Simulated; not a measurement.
**GeC+ (quartet): PBE0, B3LYP, r2SCANh over a scan of the distance Ge1–C2, cc-pVDZ**

How well do these functionals follow the top wave-function level for GeC+ (quartet) over a scan of the distance Ge1–C2?

Program: an electronic-structure code, Gaussian basis. Level of theory: cc-pVDZ, all electrons in the functionals. These are calculated values, not measurements.

To be run: PBE0, B3LYP, r2SCANh, at 1.543 Å; 1.740 Å; 1.910 Å; 2.145 Å; 2.340 Å; 2.589 Å; 3.129 Å; 3.479 Å; 4.169 Å; 5.137 Å; 6.613 Å (not every functional at every point).

15 further runs of the same task are left out: 11 that didn't finish, 4 set aside as unsound or not needed.

### Step 1. The geometry

The geometry derives from a PBE0/def2-TZVP stationary point (not a proven minimum). One bond is set to the value named and the two fragments are kept rigid. No spin-orbit coupling is included. The filled d shell of Ge may be among the frozen orbitals whatever the setting's name suggests; the logs give the count.

2 atoms, charge 1, spin multiplicity 4.

Atoms are counted from 1 here; the program's logs count them from 0.

Bond lengths: Ge1–C2 1.910 Å.

No dispersion term is added. B3LYP takes the VWN-RPA correlation.

The geometry shown and the zero of energy belong to the point 1.910 Å. The yardstick, FCI, and other wave-function levels (R restricted, U unrestricted, valence and pair active spaces) come from earlier runs.

### Step 2. PBE0, 1.543 Å

Contents of in.yaml:

```yaml
crystal:
  periodic: [false, false, false]
  atoms:
    - {symbol: Ge, position_ang: [0.000000, 0.000000, 0.000000]}
    - {symbol: C, position_ang: [0.000000, 0.000000, 1.543000]}
basis:
  gaussian: {orbitals: cc-pVDZ}
total_charge: 1
magnetization: {spin_polarized: true, initial_magnetization: 3}
hamiltonian: {xc: {name: PBE0}}
output: {forces: true, orbitals: {seedname: orbitals}}
```

Started as:

```console
> dft run in.yaml --threads 1 --pin off --events-out ev --progress --plain --max-ram 2393MiB
```

Standard output, cut to the lines that bear on the results:

```text
Functional definition: PBE0
  name "PBE0"
  cite "Adamo & Barone, J. Chem. Phys. 110, 6158 (1999) doi:10.1063/1.478522"
  cite "Perdew, Burke & Ernzerhof, Phys. Rev. Lett. 77, 3865 (1996) doi:10.1103/PhysRevLett.77.3865"
  parent pbe
[...]
462 factors; integrals over basis functions are off by at most 1.0e-3 eV
[...]
mean field -57529.38302802 eV, -2114.1658314634 hartree, gradient 1.2e-5 eV, S^2 3.752137; 0 other end points of the search recorded, 0 dependent functions left out
[...]
reference -57529.38304840 eV, -2114.1658322125 hartree; 20, 17 occupied and 21, 24 virtual orbitals, 462 factors
Total energy: -57529.38304840 eV, -2114.1658322125 hartree
Atom 0 at     0.000000     0.000000     0.000000 Å, force     0.000000    -0.000000   -17.286806 eV/Å
Atom 1 at     0.000000     0.000000     1.543000 Å, force    -0.000000     0.000000    17.286806 eV/Å
Dipole moment:     0.000000    -0.000000     0.088705 e Å
```

Wall time 1.4 s (1 thread of Arm Neoverse V2, shared host).

From the report: ⟨S²⟩ of the determinant 3.752 (pure quartet: 3.75).

### Step 3. PBE0, 1.740 Å

Contents of in.yaml:

```yaml
crystal:
  periodic: [false, false, false]
  atoms:
    - {symbol: Ge, position_ang: [0.000000, 0.000000, 0.000000]}
    - {symbol: C, position_ang: [0.000000, 0.000000, 1.740000]}
basis:
  gaussian: {orbitals: cc-pVDZ}
total_charge: 1
magnetization: {spin_polarized: true, initial_magnetization: 3}
hamiltonian: {xc: {name: PBE0}}
output: {orbitals: {seedname: orbitals}}
```

Same command.

Standard output, cut to the lines that bear on the results:

```text
Functional definition: PBE0
  name "PBE0"
  cite "Adamo & Barone, J. Chem. Phys. 110, 6158 (1999) doi:10.1063/1.478522"
  cite "Perdew, Burke & Ernzerhof, Phys. Rev. Lett. 77, 3865 (1996) doi:10.1103/PhysRevLett.77.3865"
  parent pbe
[...]
462 factors; integrals over basis functions are off by at most 8.2e-4 eV
[...]
mean field -57531.41845696 eV, -2114.2406320971 hartree, gradient 8.0e-6 eV, S^2 3.751766; 0 other end points of the search recorded, 0 dependent functions left out
reference -57531.41847766 eV, -2114.2406328581 hartree; 20, 17 occupied and 21, 24 virtual orbitals, 462 factors
Total energy: -57531.41847766 eV, -2114.2406328581 hartree
```

Wall time 1.1 s (1 thread of Arm Neoverse V2, shared host).

From the report: ⟨S²⟩ of the determinant 3.752 (pure quartet: 3.75).

### Step 4. PBE0, 1.910 Å

Edit in.yaml of step 3 so:

```diff
@@ -4,3 +4,3 @@
     - {symbol: Ge, position_ang: [0.000000, 0.000000, 0.000000]}
-    - {symbol: C, position_ang: [0.000000, 0.000000, 1.740000]}
+    - {symbol: C, position_ang: [0.000000, 0.000000, 1.910400]}
 basis:
```

The command is unchanged.

Standard output, cut to the lines that bear on the results:

```text
Functional definition: PBE0
  name "PBE0"
  cite "Adamo & Barone, J. Chem. Phys. 110, 6158 (1999) doi:10.1063/1.478522"
  cite "Perdew, Burke & Ernzerhof, Phys. Rev. Lett. 77, 3865 (1996) doi:10.1103/PhysRevLett.77.3865"
  parent pbe
[...]
462 factors; integrals over basis functions are off by at most 7.2e-4 eV
[...]
mean field -57531.80711220 eV, -2114.2549149140 hartree, gradient 1.0e-5 eV, S^2 3.751612; 0 other end points of the search recorded, 0 dependent functions left out
reference -57531.80713337 eV, -2114.2549156918 hartree; 20, 17 occupied and 21, 24 virtual orbitals, 462 factors
Total energy: -57531.80713337 eV, -2114.2549156918 hartree
```

Run time: 1.1 s. Hardware: 1 thread of Arm Neoverse V2, shared host.

From the report: ⟨S²⟩ of the determinant 3.752 (pure quartet: 3.75).

### Step 5. PBE0, 2.145 Å

Edit in.yaml of step 4 so:

```diff
@@ -4,3 +4,3 @@
     - {symbol: Ge, position_ang: [0.000000, 0.000000, 0.000000]}
-    - {symbol: C, position_ang: [0.000000, 0.000000, 1.910400]}
+    - {symbol: C, position_ang: [0.000000, 0.000000, 2.145000]}
 basis:
```

Same command.

Standard output, cut to the lines that bear on the results:

```text
Functional definition: PBE0
  name "PBE0"
  cite "Adamo & Barone, J. Chem. Phys. 110, 6158 (1999) doi:10.1063/1.478522"
  cite "Perdew, Burke & Ernzerhof, Phys. Rev. Lett. 77, 3865 (1996) doi:10.1103/PhysRevLett.77.3865"
  parent pbe
[...]
462 factors; integrals over basis functions are off by at most 8.3e-4 eV
[...]
mean field -57531.47132919 eV, -2114.2425751159 hartree, gradient 2.2e-5 eV, S^2 3.751796; 0 other end points of the search recorded, 0 dependent functions left out
reference -57531.47135169 eV, -2114.2425759427 hartree; 20, 17 occupied and 21, 24 virtual orbitals, 462 factors
Total energy: -57531.47135169 eV, -2114.2425759427 hartree
```

It took 1.1 s on 1 thread of Arm Neoverse V2, shared host.

From the report: ⟨S²⟩ of the determinant 3.752 (pure quartet: 3.75).

From 1.910 Å: +0.336 eV.

### Step 6. PBE0, 2.340 Å

Edit in.yaml of step 5 so:

```diff
@@ -4,3 +4,3 @@
     - {symbol: Ge, position_ang: [0.000000, 0.000000, 0.000000]}
-    - {symbol: C, position_ang: [0.000000, 0.000000, 2.145000]}
+    - {symbol: C, position_ang: [0.000000, 0.000000, 2.340000]}
 basis:
```

The command is unchanged.

Standard output, cut to the lines that bear on the results:

```text
Functional definition: PBE0
  name "PBE0"
  cite "Adamo & Barone, J. Chem. Phys. 110, 6158 (1999) doi:10.1063/1.478522"
  cite "Perdew, Burke & Ernzerhof, Phys. Rev. Lett. 77, 3865 (1996) doi:10.1103/PhysRevLett.77.3865"
  parent pbe
[...]
462 factors; integrals over basis functions are off by at most 9.4e-4 eV
[...]
mean field -57530.92053456 eV, -2114.2223337865 hartree, gradient 2.9e-5 eV, S^2 3.752304; 1 other end points of the search recorded, 0 dependent functions left out
reference -57530.92055815 eV, -2114.2223346533 hartree; 20, 17 occupied and 21, 24 virtual orbitals, 462 factors
Total energy: -57530.92055815 eV, -2114.2223346533 hartree
```

It took 1.3 s on 1 thread of Arm Neoverse V2, shared host.

From the report: ⟨S²⟩ of the determinant 3.752 (pure quartet: 3.75).

From 1.910 Å: +0.887 eV.

### Step 7. PBE0, 2.589 Å

Edit in.yaml of step 6 so:

```diff
@@ -4,3 +4,3 @@
     - {symbol: Ge, position_ang: [0.000000, 0.000000, 0.000000]}
-    - {symbol: C, position_ang: [0.000000, 0.000000, 2.340000]}
+    - {symbol: C, position_ang: [0.000000, 0.000000, 2.589000]}
 basis:
```

Launched as before.

Standard output, cut to the lines that bear on the results:

```text
Functional definition: PBE0
  name "PBE0"
  cite "Adamo & Barone, J. Chem. Phys. 110, 6158 (1999) doi:10.1063/1.478522"
  cite "Perdew, Burke & Ernzerhof, Phys. Rev. Lett. 77, 3865 (1996) doi:10.1103/PhysRevLett.77.3865"
  parent pbe
[...]
462 factors; integrals over basis functions are off by at most 7.5e-4 eV
[...]
mean field -57530.18107044 eV, -2114.1951589813 hartree, gradient 4.9e-6 eV, S^2 3.753109; 2 other end points of the search recorded, 0 dependent functions left out
reference -57530.18109446 eV, -2114.1951598640 hartree; 20, 17 occupied and 21, 24 virtual orbitals, 462 factors
Total energy: -57530.18109446 eV, -2114.1951598640 hartree
```

Run time: 2.1 s. Hardware: 1 thread of Arm Neoverse V2, shared host.

From the report: ⟨S²⟩ of the determinant 3.753 (pure quartet: 3.75).

From 1.910 Å: +1.626 eV.

The fields below are evaluated on a grid from the run's orbitals.

Frontier orbitals at PBE0/cc-pVDZ (alpha spin), with the share of their density that lies nearest to each atom:

| orbital | energy (eV) | lies on |
| --- | --- | --- |
| HOMO-1 | -13.01 | C2 74 %; Ge1 26 % |
| HOMO | -13.01 | C2 74 %; Ge1 26 % |
| LUMO | -10.26 | Ge1 72 %; C2 28 % |

ELF in a plane through or near 2 of the atoms.

Values, 10 rows by 14 columns:
```
0.00 0.00 0.00 0.00 0.01 0.01 0.00 0.00 0.00 0.00 0.00 0.00 0.00 0.00
0.00 0.00 0.03 0.12 0.19 0.13 0.07 0.06 0.08 0.10 0.06 0.01 0.00 0.00
0.00 0.02 0.21 0.56 0.58 0.43 0.22 0.16 0.30 0.43 0.33 0.10 0.01 0.00
0.00 0.15 0.76 0.70 0.38 0.34 0.43 0.35 0.68 0.83 0.77 0.40 0.06 0.00
0.01 0.40 0.88 0.40 0.53 0.44 0.33 0.47 0.80 0.41 0.82 0.62 0.12 0.00
0.01 0.45 0.87 0.30 0.58 0.62 0.28 0.49 0.73 0.58 0.69 0.65 0.14 0.00
0.01 0.28 0.86 0.56 0.24 0.21 0.39 0.42 0.78 0.85 0.85 0.54 0.09 0.00
0.00 0.06 0.50 0.76 0.58 0.47 0.37 0.25 0.50 0.68 0.59 0.23 0.03 0.00
0.00 0.01 0.12 0.39 0.47 0.34 0.16 0.12 0.21 0.29 0.21 0.06 0.00 0.00
0.00 0.00 0.00 0.02 0.04 0.03 0.02 0.02 0.02 0.02 0.01 0.00 0.00 0.00
```
The map spans 7.8 Å across and 5.2 Å up, centred on the molecule. Atoms in the plane (x, y in Å): Ge1 (-1.3, 0.0), C2 (1.3, 0.0).

On the surface of density 0.002 e/bohr³ the electrostatic potential runs from 4.38 V near C2 to 8.07 V near Ge1.

The spin density lies nearest to C2 70 %; Ge1 30 %.

### Step 8. PBE0, 3.129 Å

Edit in.yaml of step 7 so:

```diff
@@ -4,3 +4,3 @@
     - {symbol: Ge, position_ang: [0.000000, 0.000000, 0.000000]}
-    - {symbol: C, position_ang: [0.000000, 0.000000, 2.589000]}
+    - {symbol: C, position_ang: [0.000000, 0.000000, 3.129000]}
 basis:
```

Same command.

Standard output, cut to the lines that bear on the results:

```text
Functional definition: PBE0
  name "PBE0"
  cite "Adamo & Barone, J. Chem. Phys. 110, 6158 (1999) doi:10.1063/1.478522"
  cite "Perdew, Burke & Ernzerhof, Phys. Rev. Lett. 77, 3865 (1996) doi:10.1103/PhysRevLett.77.3865"
  parent pbe
[...]
462 factors; integrals over basis functions are off by at most 3.7e-4 eV
[...]
mean field -57529.26711894 eV, -2114.1615718833 hartree, gradient 6.5e-6 eV, S^2 3.754617; 4 other end points of the search recorded, 0 dependent functions left out
reference -57529.26714192 eV, -2114.1615727278 hartree; 20, 17 occupied and 21, 24 virtual orbitals, 462 factors
Total energy: -57529.26714192 eV, -2114.1615727278 hartree
```

It took 2.2 s on 1 thread of Arm Neoverse V2, shared host.

From the report: ⟨S²⟩ of the determinant 3.755 (pure quartet: 3.75).

From 1.910 Å: +2.540 eV.

### Step 9. PBE0, 3.479 Å

Edit in.yaml of step 8 so:

```diff
@@ -4,3 +4,3 @@
     - {symbol: Ge, position_ang: [0.000000, 0.000000, 0.000000]}
-    - {symbol: C, position_ang: [0.000000, 0.000000, 3.129000]}
+    - {symbol: C, position_ang: [0.000000, 0.000000, 3.479000]}
 basis:
```

Same command.

Standard output, cut to the lines that bear on the results:

```text
Functional definition: PBE0
  name "PBE0"
  cite "Adamo & Barone, J. Chem. Phys. 110, 6158 (1999) doi:10.1063/1.478522"
  cite "Perdew, Burke & Ernzerhof, Phys. Rev. Lett. 77, 3865 (1996) doi:10.1103/PhysRevLett.77.3865"
  parent pbe
[...]
462 factors; integrals over basis functions are off by at most 4.4e-4 eV
[...]
mean field -57529.04149122 eV, -2114.1532802175 hartree, gradient 2.6e-6 eV, S^2 3.754882; 3 other end points of the search recorded, 0 dependent functions left out
reference -57529.04151429 eV, -2114.1532810652 hartree; 20, 17 occupied and 21, 24 virtual orbitals, 462 factors
Total energy: -57529.04151429 eV, -2114.1532810652 hartree
```

It took 2.4 s on 1 thread of Arm Neoverse V2, shared host.

From the report: ⟨S²⟩ of the determinant 3.755 (pure quartet: 3.75).

From 1.910 Å: +2.766 eV.

### Step 10. PBE0, 4.169 Å

Edit in.yaml of step 9 so:

```diff
@@ -4,3 +4,3 @@
     - {symbol: Ge, position_ang: [0.000000, 0.000000, 0.000000]}
-    - {symbol: C, position_ang: [0.000000, 0.000000, 3.479000]}
+    - {symbol: C, position_ang: [0.000000, 0.000000, 4.169000]}
 basis:
```

Same command.

Standard output, cut to the lines that bear on the results:

```text
Functional definition: PBE0
  name "PBE0"
  cite "Adamo & Barone, J. Chem. Phys. 110, 6158 (1999) doi:10.1063/1.478522"
  cite "Perdew, Burke & Ernzerhof, Phys. Rev. Lett. 77, 3865 (1996) doi:10.1103/PhysRevLett.77.3865"
  parent pbe
[...]
462 factors; integrals over basis functions are off by at most 2.6e-4 eV
[...]
mean field -57528.79612705 eV, -2114.1442632507 hartree, gradient 4.9e-6 eV, S^2 3.755003; 6 other end points of the search recorded, 0 dependent functions left out
reference -57528.79615191 eV, -2114.1442641639 hartree; 20, 17 occupied and 21, 24 virtual orbitals, 462 factors
Total energy: -57528.79615191 eV, -2114.1442641639 hartree
```

It took 6 s on 1 thread of Arm Neoverse V2, shared host.

From the report: ⟨S²⟩ of the determinant 3.755 (pure quartet: 3.75).

From 1.910 Å: +3.011 eV.

### Step 11. PBE0, 5.137 Å

Contents of in.yaml:

```yaml
crystal:
  periodic: [false, false, false]
  atoms:
    - {symbol: Ge, position_ang: [0.000000, 0.000000, 0.000000]}
    - {symbol: C, position_ang: [0.000000, 0.000000, 5.137000]}
basis:
  gaussian: {orbitals: cc-pVDZ}
total_charge: 1
magnetization: {spin_polarized: true, initial_magnetization: 3}
hamiltonian: {xc: {name: PBE0}}
output: {forces: true, orbitals: {seedname: orbitals}}
```

The command is unchanged.

Standard output, cut to the lines that bear on the results:

```text
Functional definition: PBE0
  name "PBE0"
  cite "Adamo & Barone, J. Chem. Phys. 110, 6158 (1999) doi:10.1063/1.478522"
  cite "Perdew, Burke & Ernzerhof, Phys. Rev. Lett. 77, 3865 (1996) doi:10.1103/PhysRevLett.77.3865"
  parent pbe
[...]
462 factors; integrals over basis functions are off by at most 3.6e-4 eV
[...]
mean field -57528.66531646 eV, -2114.1394560501 hartree, gradient 1.7e-9 eV, S^2 3.755032; 5 other end points of the search recorded, 0 dependent functions left out
[...]
reference -57528.66534276 eV, -2114.1394570165 hartree; 20, 17 occupied and 21, 24 virtual orbitals, 462 factors
Total energy: -57528.66534276 eV, -2114.1394570165 hartree
Atom 0 at     0.000000     0.000000     0.000000 Å, force     0.000000    -0.000000     0.059827 eV/Å
Atom 1 at     0.000000     0.000000     5.137000 Å, force     0.000000     0.000000    -0.059827 eV/Å
Dipole moment:    -0.000000    -0.000000    -0.164342 e Å
```

Wall time 8.5 s (1 thread of Arm Neoverse V2, shared host).

From the report: ⟨S²⟩ of the determinant 3.755 (pure quartet: 3.75).

From 1.910 Å: +3.142 eV.

Orbitals, density, ELF and potential are computed afterwards from the orbital file.

Frontier orbitals at PBE0/cc-pVDZ (alpha spin), with the share of their density that lies nearest to each atom:

| orbital | energy (eV) | lies on |
| --- | --- | --- |
| HOMO | -11.11 | C2 88 %; Ge1 12 % |
| LUMO | -10.09 | Ge1 88 %; C2 12 % |

ELF in a plane through or near 2 of the atoms.

Ten even steps from '0' (0.00) to '9' (0.96):
```
0000000000000000000000000000
0000000000000000000000000000
0000000000000000001222100000
0000001100000000013566420000
0000011110000000035777641000
0000222222100000157999863000
0001322223200000379999985100
0002321213310000589999996200
0003325632320001699957997300
0013226552320001699760997300
0013226352320001699780997300
0003325732320001699937997300
0002322213310000589999996200
0001322223200000379999985100
0000222222100000157999863000
0000011110000000035777641000
0000001100000000013566420000
0000000000000000001222100000
0000000000000000000000000000
0000000000000000000000000000
```
The map spans 10.3 Å across and 5.2 Å up, centred on the molecule. Atoms in the plane (x, y in Å): Ge1 (-2.6, 0.0), C2 (2.6, 0.0).

On the surface of density 0.002 e/bohr³ the electrostatic potential runs from 2.80 V near C2 to 8.83 V near Ge1.

The spin density lies nearest to C2 63 %; Ge1 37 %.

(Part 1 of 3 ends here.)
